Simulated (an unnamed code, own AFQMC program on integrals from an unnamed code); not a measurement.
# CuH (singlet): quantum Monte Carlo beside coupled cluster at distance Cu1–H2 = 2.736 Å, def2-TZVP

Aim: compute CuH (singlet) with auxiliary-field quantum Monte Carlo on the same integrals as coupled cluster, and set the energies side by side.

The runs use the unnamed code, Gaussian basis, and an in-house AFQMC program on its integrals; all values are calculated; def2-TZVP, frozen cores.

Plan: PBE (unrestricted); r2SCAN (unrestricted); PBE0 (unrestricted); B3LYP (unrestricted); wB97M-V (unrestricted); B2PLYP (unrestricted); CCSD(T) on RHF; Phaseless AFQMC, CISD trial on RHF; Phaseless AFQMC, single-determinant trial on RHF; UHF; CCSD(T) on UHF; Phaseless AFQMC, CISD trial on UHF; Phaseless AFQMC, single-determinant trial on UHF.

4 further runs of the same task are left out: 4 that didn't finish.

**1. The geometry**

The geometry derives from a PBE0/def2-TZVP stationary point (not a proven minimum). One bond is set to the value named and the two fragments are kept rigid.

2 atoms, charge 0, spin multiplicity 1.

Atoms are counted from 1 here; the program's logs count them from 0.

No contacts short enough for the rule that draws bonds.

**2. PBE (unrestricted)**

Input file in.yaml:

```yaml
crystal:
  periodic: [false, false, false]
  atoms:
    - {symbol: Cu, position_ang: [0.000000, 0.000000, 0.000000]}
    - {symbol: H, position_ang: [0.000000, 0.000000, 2.736000]}
basis:
  gaussian: {orbitals: def2-TZVP}
magnetization: {spin_polarized: true, initial_magnetization: 0}
hamiltonian: {xc: {name: PBE}}
output: {orbitals: {seedname: orbitals}}
```

Launch:

```
$ dft run in.yaml --threads 1 --pin off --events-out ev --progress --plain --max-ram 1382MiB
```

Log:

```text
Functional definition: PBE
  name "PBE"
  cite "Perdew, Burke & Ernzerhof, Phys. Rev. Lett. 77, 3865 (1996) doi:10.1103/PhysRevLett.77.3865"
  parent pbe
  parameter kappa = 0.804
  parameter beta = 0.06672455060314922
  exchange = pbe_x(kappa = kappa, mu = beta*pi^2/3)
  correlation = pbe_c(beta = beta)
497 factors; their error is unknown
mean field evaluation 1: about -44643.5910 eV, gradient 3.9e1 eV
mean field evaluation 2: about -44561.8568 eV, gradient 2.3e2 eV
mean field evaluation 4: about -44641.1459 eV, gradient 3.5e1 eV
mean field evaluation 8: about -44647.3091 eV, gradient 2.8e-2 eV
mean field evaluation 16: about -44647.3776 eV, gradient 2.0e-1 eV
mean field evaluation 32: about -44640.2470 eV, gradient 4.9e1 eV
mean field evaluation 64: about -44644.9790 eV, gradient 4.6e0 eV
mean field -44647.37889633 eV, -1640.7609113599 hartree, gradient 3.7e-5 eV, S^2 0.466114; 8 other end points of the search recorded, 0 dependent functions left out
reference -44647.37893671 eV, -1640.7609128435 hartree; 15, 15 occupied and 36, 36 virtual orbitals, 497 factors
Total energy: -44647.37893671 eV, -1640.7609128435 hartree
```

Wall time 6.5 s (1 thread of Intel Xeon Platinum 8488C (Sapphire Rapids), shared host).

From the report: ⟨S²⟩ of the determinant 0.466 (pure singlet: 0.00).

**3. r2SCAN (unrestricted)**

in.yaml: that of step 2 with these lines changed.

```diff
@@ -8,3 +8,2 @@
 magnetization: {spin_polarized: true, initial_magnetization: 0}
-hamiltonian: {xc: {name: PBE}}
-output: {orbitals: {seedname: orbitals}}
+hamiltonian: {xc: {name: r2SCAN}}
```

The command is unchanged.

Log (excerpt; [...] marks lines left out):

```text
Functional definition: r2SCAN
  name "r2SCAN"
  cite "Furness, Kaplan, Ning, Perdew & Sun, J. Phys. Chem. Lett. 11, 8208 (2020) doi:10.1021/acs.jpclett.0c02405"
  cite "Furness, Kaplan, Ning, Perdew & Sun, J. Phys. Chem. Lett. 11, 9248 (2020) doi:10.1021/acs.jpclett.0c03077"
  parent r2scan
[...]
497 factors; their error is unknown
[...]
mean field -44653.51889607 eV, -1640.9865521882 hartree, gradient 4.8e-5 eV, S^2 0.660366; 5 other end points of the search recorded, 0 dependent functions left out
reference -44653.51891531 eV, -1640.9865528956 hartree; 15, 15 occupied and 36, 36 virtual orbitals, 497 factors
Total energy: -44653.51891531 eV, -1640.9865528956 hartree
```

It took 6.5 s on 1 thread of Intel Xeon Platinum 8488C (Sapphire Rapids), shared host.

From the report: ⟨S²⟩ of the determinant 0.660 (pure singlet: 0.00). The determinant is far from a pure spin state, so its energy mixes those of several spin states (harmless only where they are near-degenerate, as at dissociation).

**4. PBE0 (unrestricted)**

in.yaml: that of step 3 with these lines changed.

```diff
@@ -8,2 +8,3 @@
 magnetization: {spin_polarized: true, initial_magnetization: 0}
-hamiltonian: {xc: {name: r2SCAN}}
+hamiltonian: {xc: {name: PBE0}}
+output: {orbitals: {seedname: orbitals}}
```

Launched as before.

Log (excerpt; [...] marks lines left out):

```text
Functional definition: PBE0
  name "PBE0"
  cite "Adamo & Barone, J. Chem. Phys. 110, 6158 (1999) doi:10.1063/1.478522"
  cite "Perdew, Burke & Ernzerhof, Phys. Rev. Lett. 77, 3865 (1996) doi:10.1103/PhysRevLett.77.3865"
  parent pbe
[...]
521 factors; integrals over basis functions are off by at most 5.5e-4 eV
[...]
mean field -44647.32204856 eV, -1640.7588222427 hartree, gradient 4.8e-5 eV, S^2 0.644719; 5 other end points of the search recorded, 0 dependent functions left out
reference -44647.32207979 eV, -1640.7588233903 hartree; 15, 15 occupied and 36, 36 virtual orbitals, 521 factors
Total energy: -44647.32207979 eV, -1640.7588233903 hartree
```

It took 6 s on 1 thread of Intel Xeon Platinum 8488C (Sapphire Rapids), shared host.

From the report: ⟨S²⟩ of the determinant 0.645 (pure singlet: 0.00). The determinant is far from a pure spin state, so its energy mixes those of several spin states (harmless only where they are near-degenerate, as at dissociation).

**5. B3LYP (unrestricted)**

in.yaml: that of step 4 with these lines changed.

```diff
@@ -8,3 +8,2 @@
 magnetization: {spin_polarized: true, initial_magnetization: 0}
-hamiltonian: {xc: {name: PBE0}}
-output: {orbitals: {seedname: orbitals}}
+hamiltonian: {xc: {name: B3LYP}}
```

Same command.

Log (excerpt; [...] marks lines left out):

```text
Functional definition: B3LYP
  name "B3LYP"
  cite "Stephens, Devlin, Chabalowski & Frisch, J. Phys. Chem. 98, 11623 (1994) doi:10.1021/j100096a001"
  cite "Becke, Phys. Rev. A 38, 3098 (1988) doi:10.1103/PhysRevA.38.3098"
  cite "Lee, Yang & Parr, Phys. Rev. B 37, 785 (1988) doi:10.1103/PhysRevB.37.785"
  cite "Vosko, Wilk & Nusair, Can. J. Phys. 58, 1200 (1980) doi:10.1139/p80-159"
[...]
521 factors; integrals over basis functions are off by at most 5.5e-4 eV
[...]
mean field -44655.58825972 eV, -1641.0625998999 hartree, gradient 2.1e-5 eV, S^2 0.548284; 5 other end points of the search recorded, 0 dependent functions left out
reference -44655.58845533 eV, -1641.0626070884 hartree; 15, 15 occupied and 36, 36 virtual orbitals, 521 factors
Total energy: -44655.58845533 eV, -1641.0626070884 hartree
```

Wall time 6.5 s (1 thread of Intel Xeon Platinum 8488C (Sapphire Rapids), shared host).

From the report: ⟨S²⟩ of the determinant 0.548 (pure singlet: 0.00). The determinant is far from a pure spin state, so its energy mixes those of several spin states (harmless only where they are near-degenerate, as at dissociation).

**6. wB97M-V (unrestricted)**

in.yaml: that of step 5 with these lines changed.

```diff
@@ -8,2 +8,3 @@
 magnetization: {spin_polarized: true, initial_magnetization: 0}
-hamiltonian: {xc: {name: B3LYP}}
+hamiltonian: {xc: {name: wB97M-V}}
+output: {orbitals: {seedname: orbitals}}
```

The command is unchanged.

Log (excerpt; [...] marks lines left out):

```text
Functional definition: wB97M-V
  name "wB97M-V"
  cite "Mardirossian & Head-Gordon, J. Chem. Phys. 144, 214110 (2016) doi:10.1063/1.4952647"
  cite "Becke, J. Chem. Phys. 107, 8554 (1997) doi:10.1063/1.475007"
  cite "Vydrov & Van Voorhis, J. Chem. Phys. 133, 244103 (2010) doi:10.1063/1.3521275"
  # Of w^i u^j: cxij and so on, Table III.
[...]
  gx(w, u) = 1 - cx + cx01*u + cx10*w
  gss(w, u) = css00 + css04*u^4 + css10*w + css20*w^2 + css43*w^4*u^3
  gos(w, u) = cos00 + cos10*w + (cos20 + cos21*u)*w^2 + (cos60 + cos61*u)*w^6
[...]
      + integral(e_c_pw_mod_opposite_spin*gos(b97_w_opposite, b97_u_opposite)) + vv10(b, c)
521 factors; integrals over basis functions are off by at most 5.5e-4 eV
100 factors; integrals over basis functions are off by at most 8.2e-5 eV
[...]
mean field -44651.23246401 eV, -1640.9025273601 hartree, gradient 1.4e-5 eV, S^2 0.587634; 7 other end points of the search recorded, 0 dependent functions left out
reference -44651.23250447 eV, -1640.9025288469 hartree; 15, 15 occupied and 36, 36 virtual orbitals, 521 factors
Total energy: -44651.23250447 eV, -1640.9025288469 hartree
```

Run time: 18 s. Hardware: 1 thread of Intel Xeon Platinum 8488C (Sapphire Rapids), shared host.

From the report: ⟨S²⟩ of the determinant 0.588 (pure singlet: 0.00). The determinant is far from a pure spin state, so its energy mixes those of several spin states (harmless only where they are near-degenerate, as at dissociation).

**7. B2PLYP (unrestricted)**

in.yaml: that of step 6 with these lines changed.

```diff
@@ -8,3 +8,3 @@
 magnetization: {spin_polarized: true, initial_magnetization: 0}
-hamiltonian: {xc: {name: wB97M-V}}
-output: {orbitals: {seedname: orbitals}}
+hamiltonian: {xc: {name: B2PLYP}}
+correlation: {electrons: outside_noble_gas}
```

Launched as before.

Log (excerpt; [...] marks lines left out):

```text
Functional definition: B2PLYP
  name "B2PLYP"
  cite "Grimme, J. Chem. Phys. 124, 034108 (2006) doi:10.1063/1.2148954"
  cite "Becke, Phys. Rev. A 38, 3098 (1988) doi:10.1103/PhysRevA.38.3098"
  cite "Lee, Yang & Parr, Phys. Rev. B 37, 785 (1988) doi:10.1103/PhysRevB.37.785"
[...]
521 factors; integrals over basis functions are off by at most 5.5e-4 eV
[...]
mean field -44642.06416061 eV, -1640.5655984246 hartree, gradient 2.3e-6 eV, S^2 0.716895; 7 other end points of the search recorded, 0 dependent functions left out
9 core orbitals not correlated: weight in the atoms' cores, before any rotation towards them, 1.000 or more for the frozen orbitals, at most 0.000 for the correlated occupied ones
reference -44642.06428065 eV, -1640.5656028359 hartree; 6, 6 occupied and 36, 36 virtual orbitals, 521 factors
second order -13.53622669 eV of doubles, -0.00000000 eV of singles
Total energy: -44645.71906186 eV, -1640.6999135680 hartree
```

Run time: 8.5 s. Hardware: 1 thread of Intel Xeon Platinum 8488C (Sapphire Rapids), shared host.

From the report: ⟨S²⟩ of the determinant 0.717 (pure singlet: 0.00). The determinant is far from a pure spin state, so its energy mixes those of several spin states (harmless only where they are near-degenerate, as at dissociation).

**8. CCSD(T) on RHF**

Input file in.yaml:

```yaml
crystal:
  periodic: [false, false, false]
  atoms:
    - {symbol: Cu, position_ang: [0.000000, 0.000000, 0.000000]}
    - {symbol: H, position_ang: [0.000000, 0.000000, 2.736000]}
basis:
  gaussian: {orbitals: def2-TZVP}
magnetization: {spin_polarized: false}
correlation: {method: ccsd_t, electrons: outside_noble_gas, hamiltonian_folder: ham}
```

The command is unchanged.

Log (excerpt; [...] marks lines left out):

```text
Functional definition: HF
  name "HF"
  cite "Fock, Z. Phys. 61, 126 (1930) doi:10.1007/BF01340294"
  parent pbe
[...]
521 factors; integrals over basis functions are off by at most 5.5e-4 eV
[...]
mean field -44610.25671554 eV, -1639.3966963781 hartree, gradient 4.5e-6 eV, S^2 0.000000; 1 other end points of the search recorded, 0 dependent functions left out; unrestricted orbitals would lower it
9 core orbitals not correlated: weight in the atoms' cores, before any rotation towards them, 1.000 or more for the frozen orbitals, at most 0.000 for the correlated occupied ones
reference -44610.25671554 eV, -1639.3966963781 hartree; 6, 6 occupied and 36, 36 virtual orbitals, 521 factors
second order -11.39033170 eV of doubles, -0.00000000 eV of singles
cycle   1  -9.57117625 eV  change     1.8e0 eV  update   1.8e-1
[...]
cycle  17  -10.65583274 eV  change    1.1e-5 eV  update   3.7e-6
perturbative correction -0.42312849 eV, -0.0155496852 hartree
Total energy: -44621.33567678 eV, -1639.8038406939 hartree
```

Run time: 1.1 s. Hardware: 1 thread of Intel Xeon Platinum 8488C (Sapphire Rapids), shared host.

From the report: correlation -11.0790 eV; T1 0.066; largest double amplitude 0.34.

This run also writes the integrals to the folder ham.

**9. Phaseless AFQMC, CISD trial on RHF**

It reads the integrals that the CCSD(T) run on this determinant wrote.

Launch:

```
$ afqmc ham --method phaseless --trial cisd --walkers 60 --populations 1 --least-time 40 --time-step 0.005 --steps-per-block 50 --equilibration-blocks 40 --max-blocks 300 --target-error 0.00084 --factor-cut 1e-05 --seed 2842 --release-times 0.24,0.6,1.2,2,3,4.2 --release-step 0.04 --release-every 4 --taylor-order 6
```

Log:

```text
orbitals 42  electrons 6 6  factors 329 of 521
reference energy -1639.39669638 Eh
CCSD correlation -0.39159482 Eh in 18 cycles, weight of the determinant in the CISD state 0.7579
energy of the start -1639.788291 Eh
 block  time / (1/Eh)  mean weight  energy / Eh
     1     0.250  0.9992  -1639.788077
     2     0.500  1.0006  -1639.794987
     3     0.750  0.9976  -1639.795761
     4     1.000  0.9977  -1639.804760
     5     1.250  0.9986  -1639.797403
     6     1.500  1.0047  -1639.782777
     7     1.750  1.0003  -1639.796022
     8     2.000  0.9958  -1639.822774
     9     2.250  1.0019  -1639.801965
    10     2.500  1.0013  -1639.808878
    17     4.250  1.0036  -1639.804696
    25     6.250  0.9994  -1639.802537
    33     8.250  1.0010  -1639.779920
    41    10.250  1.0017  -1639.838831
    49    12.250  1.0016  -1639.793792
    57    14.250  1.0040  -1639.810338
    65    16.250  1.0007  -1639.827745
    73    18.250  0.9990  -1639.870689
    81    20.250  1.0044  -1639.773880
    89    22.250  1.0025  -1639.768645
    97    24.250  0.9847  -1639.836970
   105    26.250  1.0038  -1639.791964
   113    28.250  1.0042  -1639.790244
   121    30.250  0.9995  -1639.794225
   129    32.250  1.0043  -1639.792394
   137    34.250  1.0011  -1639.822510
   145    36.250  1.0037  -1639.836859
   153    38.250  1.0022  -1639.820895
   161    40.250  1.0002  -1639.793717
   169    42.250  1.0009  -1639.801715
   177    44.250  1.0020  -1639.798860
   185    46.250  1.0006  -1639.787701
   193    48.250  1.0019  -1639.807156
   201    50.250  0.9962  -1639.814170
   209    52.250  0.9959  -1639.782877
   217    54.250  1.0010  -1639.787871
   225    56.250  0.9981  -1639.781519
   233    58.250  1.0001  -1639.787128
   241    60.250  1.0030  -1639.802206
   249    62.250  1.0021  -1639.776366
   257    64.250  0.9985  -1639.800385
   265    66.250  1.0015  -1639.806146
   273    68.250  1.0001  -1639.796072
   281    70.250  1.0031  -1639.804525
   289    72.250  1.0035  -1639.794313
   297    74.250  0.9995  -1639.790085
   305    76.250  1.0000  -1639.815573
   313    78.250  0.9996  -1639.793580
   321    80.250  0.9999  -1639.801614
   329    82.250  0.9966  -1639.826051
   337    84.250  1.0020  -1639.827856
blocks merged  error / Eh  count
     1  0.001204  300
     2  0.001340  150
     4  0.001381  75
     8  0.001479  37
    16  0.001322  18
    32  0.001486  9
released: time / (1/Eh)  energy / Eh  error  mean overlap
  0.24  -1639.800522  0.002461  0.9999
  0.60  -1639.801709  0.002476  0.9853
  1.20  -1639.798810  0.003709  1.0114
  2.00  -1639.790919  0.011438  1.0265
  3.00  -1639.796322  0.009984  0.9854
  4.20  -1639.788186  0.024699  1.0417
energy -1639.798697 +/- 0.001479 Eh
```

Energy -44621.1957 ± 0.0402 eV. Caveats: constraint bias not in the error; error above the target.

**10. Phaseless AFQMC, single-determinant trial on RHF**

It reads the integrals that the CCSD(T) run on this determinant wrote.

Launch:

```
$ afqmc ham --method phaseless --trial hf --walkers 120 --populations 1 --least-time 40 --time-step 0.005 --steps-per-block 20 --equilibration-blocks 160 --max-blocks 600 --target-error 0.00252 --factor-cut 1e-05 --seed 4452 --taylor-order 6
```

Log:

```text
orbitals 42  electrons 6 6  factors 329 of 521
reference energy -1639.39669638 Eh
CCSD correlation -0.39159482 Eh in 18 cycles, weight of the determinant in the CISD state 0.7579
energy of the start -1639.396696 Eh
 block  time / (1/Eh)  mean weight  energy / Eh
     1     0.100  1.0029  -1639.589456
     2     0.200  1.0038  -1639.667376
     3     0.300  1.0047  -1639.701924
     4     0.400  1.0019  -1639.707107
     5     0.500  1.0040  -1639.761756
     6     0.600  1.0030  -1639.778330
     7     0.700  0.9978  -1639.750787
     8     0.800  1.0003  -1639.833867
     9     0.900  0.9994  -1639.754377
    10     1.000  0.9965  -1639.721046
    19     1.900  1.0006  -1639.763004
    37     3.700  1.0019  -1639.853659
    55     5.500  0.9982  -1639.710601
    73     7.300  0.9993  -1639.789709
    91     9.100  1.0029  -1639.753479
   109    10.900  0.9984  -1639.722672
   127    12.700  0.9973  -1639.870149
   145    14.500  1.0007  -1639.780838
   163    16.300  0.9993  -1639.769764
   181    18.100  1.0001  -1639.796400
   199    19.900  1.0023  -1639.855049
   217    21.700  1.0010  -1639.821339
   235    23.500  0.9978  -1639.817653
   253    25.300  0.9988  -1639.791295
   271    27.100  0.9994  -1639.784965
   289    28.900  0.9979  -1639.797995
   307    30.700  0.9945  -1639.773170
   325    32.500  1.0018  -1639.834660
   343    34.300  1.0069  -1639.940938
   361    36.100  0.9976  -1639.813361
   379    37.900  1.0000  -1639.859445
   397    39.700  1.0015  -1639.779469
   415    41.500  0.9986  -1639.845196
   433    43.300  0.9989  -1639.791118
   451    45.100  0.9991  -1639.826929
   469    46.900  0.9994  -1639.798764
   487    48.700  1.0040  -1639.919273
   505    50.500  0.9975  -1639.763164
   523    52.300  0.9993  -1639.805569
   541    54.100  1.0020  -1639.789250
   559    55.900  0.9991  -1639.761341
   577    57.700  1.0001  -1639.835233
   595    59.500  1.0008  -1639.748954
   613    61.300  0.9997  -1639.827579
   631    63.100  0.9985  -1639.790164
   649    64.900  0.9995  -1639.799383
   667    66.700  1.0036  -1639.771353
   685    68.500  0.9958  -1639.765110
   703    70.300  1.0003  -1639.757195
   721    72.100  0.9978  -1639.869449
   739    73.900  1.0007  -1639.870572
blocks merged  error / Eh  count
     1  0.001789  580
     2  0.002148  290
     4  0.002511  145
     8  0.002715  72
    16  0.002372  36
    32  0.002099  18
    64  0.001911  9
energy -1639.803030 +/- 0.002372 Eh
```

Energy -44621.3136 ± 0.0646 eV. Caveats: constraint bias not in the error.

**11. UHF**

Input file in.yaml:

```yaml
crystal:
  periodic: [false, false, false]
  atoms:
    - {symbol: Cu, position_ang: [0.000000, 0.000000, 0.000000]}
    - {symbol: H, position_ang: [0.000000, 0.000000, 2.736000]}
basis:
  gaussian: {orbitals: def2-TZVP}
magnetization: {spin_polarized: true, initial_magnetization: 0}
hamiltonian: {xc: hf}
output: {orbitals: {seedname: orbitals}}
```

Launch:

```
$ dft run in.yaml --threads 1 --pin off --events-out ev --progress --plain --max-ram 1382MiB
```

Log (excerpt; [...] marks lines left out):

```text
Functional definition: HF
  name "HF"
  cite "Fock, Z. Phys. 61, 126 (1930) doi:10.1007/BF01340294"
  parent pbe
[...]
521 factors; integrals over basis functions are off by at most 5.5e-4 eV
[...]
mean field -44611.11398653 eV, -1639.4282005057 hartree, gradient 1.7e-5 eV, S^2 0.851813; 9 other end points of the search recorded, 0 dependent functions left out
reference -44611.11398653 eV, -1639.4282005057 hartree; 15, 15 occupied and 36, 36 virtual orbitals, 521 factors
Total energy: -44611.11398653 eV, -1639.4282005057 hartree
```

Wall time 4.6 s (1 thread of Intel Xeon Platinum 8488C (Sapphire Rapids), shared host).

From the report: ⟨S²⟩ of the determinant 0.852 (pure singlet: 0.00). The determinant is far from a pure spin state, so its energy mixes those of several spin states (harmless only where they are near-degenerate, as at dissociation).

**12. CCSD(T) on UHF**

in.yaml: that of step 11 with these lines changed.

```diff
@@ -8,3 +8,2 @@
 magnetization: {spin_polarized: true, initial_magnetization: 0}
-hamiltonian: {xc: hf}
-output: {orbitals: {seedname: orbitals}}
+correlation: {method: ccsd_t, electrons: outside_noble_gas, hamiltonian_folder: ham}
```

Launched as before.

Log (excerpt; [...] marks lines left out):

```text
Functional definition: HF
  name "HF"
  cite "Fock, Z. Phys. 61, 126 (1930) doi:10.1007/BF01340294"
  parent pbe
[...]
521 factors; integrals over basis functions are off by at most 5.5e-4 eV
[...]
mean field -44611.11398653 eV, -1639.4282005057 hartree, gradient 1.6e-6 eV, S^2 0.851814; 19 other end points of the search recorded, 0 dependent functions left out
determinant -44611.11398653 eV, -1639.4282005057 hartree, with singles and doubles -44620.74650425 eV, -1639.7821890030 hartree
determinant -44610.67247006 eV, -1639.4119750747 hartree, with singles and doubles -44619.05381248 eV, -1639.7199837277 hartree
determinant -44610.65497880 eV, -1639.4113322829 hartree, with singles and doubles -44619.03010034 eV, -1639.7191123227 hartree
determinant -44610.63897552 eV, -1639.4107441731 hartree, with singles and doubles -44619.02065434 eV, -1639.7187651886 hartree
[...]
determinant -44608.64869044 eV, -1639.3376025457 hartree, with singles and doubles -44619.00830688 eV, -1639.7183114277 hartree
determinant -44611.11398653 eV, -1639.4282005057 hartree, with singles and doubles -44620.89873660 eV, -1639.7877834387 hartree
determinant -44610.04932315 eV, -1639.3890748483 hartree, with singles and doubles -44620.90073859 eV, -1639.7878570105 hartree
determinant -44610.25671554 eV, -1639.3966963781 hartree, with singles and doubles -44620.88790925 eV, -1639.7873855407 hartree
9 core orbitals not correlated: weight in the atoms' cores, before any rotation towards them, 1.000 or more for the frozen orbitals, at most 0.000 for the correlated occupied ones
reference -44611.11398653 eV, -1639.4282005057 hartree; 6, 6 occupied and 36, 36 virtual orbitals, 521 factors
second order -10.99107831 eV of doubles, -0.00000000 eV of singles
cycle   1  -9.78475444 eV  change   -4.4e-6 eV  update   5.3e-6
perturbative correction -0.37234136 eV, -0.0136832925 hartree
Total energy: -44621.27108232 eV, -1639.8014668915 hartree
```

It took 26 s on 1 thread of Intel Xeon Platinum 8488C (Sapphire Rapids), shared host.

From the report: ⟨S²⟩ of the determinant 0.852 (pure singlet: 0.00); correlation -10.1571 eV; T1 0.065; largest double amplitude 0.29. The determinant is far from a pure spin state, so its energy mixes those of several spin states (harmless only where they are near-degenerate, as at dissociation).

This run also writes the integrals to the folder ham.

(Continued in part 2 of 2.)
